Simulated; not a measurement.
# BCl2(NCO) (CBCl₂NO): single points with varied inputs

How do the results and run time of BCl2(NCO) (CBCl₂NO) respond when the settings are drawn wide?

Method: the settings change from run to run; program: unnamed code, Gaussian basis.

## 1. The relaxed structure

The structure was relaxed beforehand with r2SCAN-D4/def2-SVP.

6 atoms, charge 0, spin multiplicity 1.

Atoms are counted from 1 here; the program's logs count them from 0.

Bond lengths: B1–Cl2 1.758 Å, B1–Cl3 1.757 Å, B1–N4 1.401 Å, N4–C5 1.201 Å, C5–O6 1.169 Å. Angles: Cl2–B1–Cl3 119.4°, Cl2–B1–N4 120.3°, Cl3–B1–N4 120.3°, B1–N4–C5 178.3°, N4–C5–O6 179.7°.

## 2. wB97X/cc-pVDZ

This run has relativity set to none.

Contents of in.yaml:

```yaml
crystal:
  periodic: [false, false, false]
  atoms:
    - {symbol: B, position_ang: [0.495418, 0.869007, -0.002490]}
    - {symbol: Cl, position_ang: [2.252549, 0.859574, 0.036984]}
    - {symbol: Cl, position_ang: [-0.359023, 2.403957, -0.041329]}
    - {symbol: N, position_ang: [-0.218694, -0.336660, -0.002764]}
    - {symbol: C, position_ang: [-0.799796, -1.388070, 0.002391]}
    - {symbol: O, position_ang: [-1.370453, -2.407819, 0.007208]}
basis:
  gaussian: {orbitals: cc-pVDZ}
hamiltonian: {xc: {name: wB97X}, pseudopotentials: {relativity: none}}
scf: {omitted_lower_state_checks: [starts]}
```

Started as:

```sh
$ dft run in.yaml --threads 4 --pin off --events-out ev --progress --plain --max-ram 3916MiB
```

Output:

```text
Functional definition: wB97X
  name "wB97X"
  cite "Chai & Head-Gordon, J. Chem. Phys. 128, 084106 (2008) doi:10.1063/1.2834918"
  cite "Becke, J. Chem. Phys. 107, 8554 (1997) doi:10.1063/1.475007"
  parameter omega = 0.3/bohr
  parameter cx = 0.157706
  parameter cx1 = 0.726479
  parameter cx2 = 1.04760
  parameter cx3 = -5.70635
  parameter cx4 = 13.2794
  parameter css1 = -4.33879
  parameter css2 = 18.2308
  parameter css3 = -31.7430
  parameter css4 = 17.2901
  parameter cos1 = 2.37031
  parameter cos2 = -11.3995
  parameter cos3 = 6.58405
  parameter cos4 = -3.78132
  # The coefficients of nought are those of the uniform gas.
  exchange = spin_sum(e_x_unif_sr(omega)*poly(b97_u_x, 1 - cx, cx1, cx2, cx3, cx4)) + cx*exact_x_sr(omega)
      + exact_x_lr(omega)
  correlation = spin_sum(e_c_pw_same_spin*poly(b97_u_same, 1, css1, css2, css3, css4))
      + integral(e_c_pw_opposite_spin*poly(b97_u_opposite, 1, cos1, cos2, cos3, cos4))
these checks for a lower state are left out or cut short: starts
919 factors; integrals over basis functions are off by at most 1.1e-3 eV
215 factors; integrals over basis functions are off by at most 9.5e-6 eV
mean field evaluation 1: about -30294.0960 eV, gradient 4.4e1 eV
mean field evaluation 2: about -30294.3553 eV, gradient 4.6e1 eV
mean field evaluation 4: about -30297.7823 eV, gradient 2.7e0 eV
mean field evaluation 8: about -30297.9507 eV, gradient 3.4e-1 eV
mean field evaluation 16: about -30297.9510 eV, gradient 1.2e-4 eV
mean field -30297.95103356 eV, -1113.4291637944 hartree, gradient 3.5e-5 eV, S^2 0.000000; 0 other end points of the search recorded, 0 dependent functions left out
reference -30297.95101232 eV, -1113.4291630141 hartree; 30, 30 occupied and 62, 62 virtual orbitals, 919 factors
Total energy: -30297.95101232 eV, -1113.4291630141 hartree
Checks for a lower state left out: starts
```

Wall time 2.1 s (4 threads of Arm Neoverse V2, shared host).

## 3. PBE0-DH/6-31G

Options: atoms shaken by 0.15 Å.

Contents of in.yaml:

```yaml
crystal:
  periodic: [false, false, false]
  atoms:
    - {symbol: B, position_ang: [0.493006, 0.713244, -0.061027]}
    - {symbol: Cl, position_ang: [2.351598, 1.070907, 0.080175]}
    - {symbol: Cl, position_ang: [-0.153578, 2.302087, -0.095577]}
    - {symbol: N, position_ang: [-0.478855, -0.261834, 0.114474]}
    - {symbol: C, position_ang: [-0.678165, -1.412003, -0.057965]}
    - {symbol: O, position_ang: [-1.321202, -2.360709, 0.068542]}
basis:
  gaussian: {orbitals: 6-31G}
hamiltonian: {xc: {name: PBE0-DH}}
scf: {omitted_lower_state_checks: [starts]}
output: {forces: true}
```

The command is unchanged.

Output, shortened:

```text
Functional definition: PBE0-DH
  name "PBE0-DH"
  cite "Brémond & Adamo, J. Chem. Phys. 135, 024106 (2011) doi:10.1063/1.3604569"
  cite "Perdew, Burke & Ernzerhof, Phys. Rev. Lett. 77, 3865 (1996) doi:10.1103/PhysRevLett.77.3865"
[...]
740 factors; integrals over basis functions are off by at most 1.9e-4 eV
[...]
mean field -30273.39050287 eV, -1112.5265809393 hartree, gradient 5.4e-6 eV, S^2 0.000000; 0 other end points of the search recorded, 0 dependent functions left out
14 core orbitals not correlated: weight in the atoms' cores, before any rotation towards them, 1.000 or more for the frozen orbitals, at most 0.000 for the correlated occupied ones
reference -30273.39051459 eV, -1112.5265813700 hartree; 16, 16 occupied and 32, 32 virtual orbitals, 740 factors
second order -16.57422965 eV of doubles, -0.00000000 eV of singles
[...]
Total energy: -30275.46229329 eV, -1112.6027178331 hartree
Atom 0 at     0.493006     0.713244    -0.061027 Å, force     1.418596     1.732668     0.969941 eV/Å
Atom 1 at     2.351598     1.070907     0.080175 Å, force    -0.511795    -2.154616    -0.207098 eV/Å
Atom 2 at    -0.153578     2.302087    -0.095577 Å, force    -1.867380     2.522841    -0.423402 eV/Å
Atom 3 at    -0.478855    -0.261834     0.114474 Å, force     3.917660     3.613783    -0.776129 eV/Å
Atom 4 at    -0.678165    -1.412003    -0.057965 Å, force    -2.061406    -1.641465     1.098757 eV/Å
Atom 5 at    -1.321202    -2.360709     0.068542 Å, force    -0.895675    -4.073211    -0.662069 eV/Å
Dipole moment:    -0.026920    -0.299891    -0.126252 e Å
Checks for a lower state left out: starts
```

It took 1.9 s on 4 threads of Arm Neoverse V2, shared host.

Largest force 5.386 eV/Å, dipole 1.57 D.

## 4. B97M-V/def2-TZVP

Contents of in.yaml:

```yaml
crystal:
  periodic: [false, false, false]
  atoms:
    - {symbol: B, position_ang: [0.495418, 0.869007, -0.002490]}
    - {symbol: Cl, position_ang: [2.252549, 0.859574, 0.036984]}
    - {symbol: Cl, position_ang: [-0.359023, 2.403957, -0.041329]}
    - {symbol: N, position_ang: [-0.218694, -0.336660, -0.002764]}
    - {symbol: C, position_ang: [-0.799796, -1.388070, 0.002391]}
    - {symbol: O, position_ang: [-1.370453, -2.407819, 0.007208]}
basis:
  gaussian: {orbitals: def2-TZVP}
hamiltonian: {xc: {name: B97M-V}}
output: {forces: true}
```

The command is unchanged.

Output, shortened:

```text
Functional definition: B97M-V
  name "B97M-V"
  cite "Mardirossian & Head-Gordon, J. Chem. Phys. 142, 074111 (2015) doi:10.1063/1.4907719"
  cite "Becke, J. Chem. Phys. 107, 8554 (1997) doi:10.1063/1.475007"
  cite "Vydrov & Van Voorhis, J. Chem. Phys. 133, 244103 (2010) doi:10.1063/1.3521275"
  # Of w^i u^j: cxij and so on, Table III.
[...]
  gx(w, u) = cx00 + cx01*u + cx02*u^2 + (cx10 + cx11*u)*w
  gss(w, u) = css00 + css02*u^2 + css10*w + (css32*w^3 + css42*w^4)*u^2
  gos(w, u) = cos00 + cos01*u + cos03*u^3 + cos10*w + cos32*w^3*u^2
[...]
      + integral(e_c_pw_mod_opposite_spin*gos(b97_w_opposite, b97_u_opposite)) + vv10(b, c)
1167 factors; their error is unknown
[...]
mean field -30294.85077247 eV, -1113.3152313009 hartree, gradient 6.6e-6 eV, S^2 0.000000; 0 other end points of the search recorded, 0 dependent functions left out
[...]
reference -30294.85082427 eV, -1113.3152332046 hartree; 30, 30 occupied and 168, 168 virtual orbitals, 1167 factors
Total energy: -30294.85082427 eV, -1113.3152332046 hartree
Atom 0 at     0.495418     0.869007    -0.002490 Å, force    -0.091953    -0.177543     0.002046 eV/Å
Atom 1 at     2.252549     0.859574     0.036984 Å, force    -0.319292     0.005965    -0.007850 eV/Å
Atom 2 at    -0.359023     2.403957    -0.041329 Å, force     0.158219    -0.280667     0.006488 eV/Å
Atom 3 at    -0.218694    -0.336660    -0.002764 Å, force    -0.376701    -0.659654     0.003248 eV/Å
Atom 4 at    -0.799796    -1.388070     0.002391 Å, force     0.196334     0.333027     0.001467 eV/Å
Atom 5 at    -1.370453    -2.407819     0.007208 Å, force     0.433394     0.778871    -0.005399 eV/Å
Dipole moment:     0.019429     0.035254    -0.000400 e Å
```

It took 6 s on 4 threads of Arm Neoverse V2, shared host.

Largest force 0.891 eV/Å, dipole 0.19 D.

## 5. B97/aug-cc-pVDZ

Set apart from the defaults: charge -1, multiplicity 2, restricted open-shell orbitals, atoms shaken by 0.15 Å.

Contents of in.yaml:

```yaml
crystal:
  periodic: [false, false, false]
  atoms:
    - {symbol: B, position_ang: [0.493205, 1.027938, -0.031003]}
    - {symbol: Cl, position_ang: [2.083398, 0.818255, -0.013911]}
    - {symbol: Cl, position_ang: [-0.255448, 2.424724, 0.121974]}
    - {symbol: N, position_ang: [-0.307813, -0.451558, -0.021944]}
    - {symbol: C, position_ang: [-0.752610, -1.152337, 0.096435]}
    - {symbol: O, position_ang: [-1.541104, -2.401274, -0.075532]}
basis:
  gaussian: {orbitals: aug-cc-pVDZ}
total_charge: -1
magnetization: {spin_polarized: false, initial_magnetization: 1}
hamiltonian: {xc: {name: B97}}
scf: {omitted_lower_state_checks: [starts]}
output: {forces: true}
```

The command is unchanged.

Output, shortened:

```text
Functional definition: B97
  name "B97"
  cite "Becke, J. Chem. Phys. 107, 8554 (1997) doi:10.1063/1.475007"
[...]
      + integral(e_c_pw_opposite_spin*poly(b97_u_opposite, cos0, cos1, cos2))
[...]
1451 factors; integrals over basis functions are off by at most 4.0e-4 eV
[...]
mean field -30277.39918597 eV, -1112.6738973260 hartree, gradient 4.5e-5 eV, S^2 0.750000; 0 other end points of the search recorded, 0 dependent functions left out
[...]
reference -30277.39924092 eV, -1112.6738993456 hartree; 31, 30 occupied and 115, 116 virtual orbitals, 1451 factors
Total energy: -30277.39924092 eV, -1112.6738993456 hartree
Atom 0 at     0.493205     1.027938    -0.031003 Å, force    -3.724728    -7.485008    -1.477985 eV/Å
Atom 1 at     2.083398     0.818255    -0.013911 Å, force     7.150586    -0.891009     0.208087 eV/Å
Atom 2 at    -0.255448     2.424724     0.121974 Å, force    -3.873406     6.064515     0.875572 eV/Å
Atom 3 at    -0.307813    -0.451558    -0.021944 Å, force    64.733396   104.147633   -15.116050 eV/Å
Atom 4 at    -0.752610    -1.152337     0.096435 Å, force   -67.689945  -107.239990    14.087000 eV/Å
Atom 5 at    -1.541104    -2.401274    -0.075532 Å, force     3.404098     5.403859     1.423376 eV/Å
Dipole moment:     0.630531     1.086888     0.096422 e Å
Checks for a lower state left out: starts
```

Wall time 10 s (4 threads of Arm Neoverse V2, shared host); peak memory 0.58 GiB.

Largest force 127.596 eV/Å.

## 6. All runs side by side

| level | charge | multiplicity | geometry | functions | energy (eV) | time |
| --- | --- | --- | --- | --- | --- | --- |
| wB97X/cc-pVDZ | 0 | 1 | relaxed | 92 | -30297.951 | 2.1 s |
| PBE0-DH/6-31G | 0 | 1 | shaken | 62 | -30275.462 | 1.9 s |
| B97M-V/def2-TZVP | 0 | 1 | relaxed | 198 | -30294.851 | 6 s |
| B97/aug-cc-pVDZ | -1 | 2 | shaken | 146 | -30277.399 | 10 s |

## 7. Summary of results

| quantity | value |
| --- | --- |
| runs | 4 |
| quickest | PBE0-DH/6-31G, 1.9 s |
| slowest | B97/aug-cc-pVDZ, 10 s |
| spread of total energies, same state and geometry | 3.1 eV |

**Reading.** B97/aug-cc-pVDZ took 5 times as long as PBE0-DH/6-31G. The jobs differ in tasks and options as well as level. The totals spread over 3 eV; they can't be compared across methods or bases. At the r2SCAN-D4/def2-SVP geometry and in the same state, the sound runs without point charges leave forces up to 0.89 eV/Å (B97M-V/def2-TZVP), against 5.4 eV/Å where the atoms were moved.
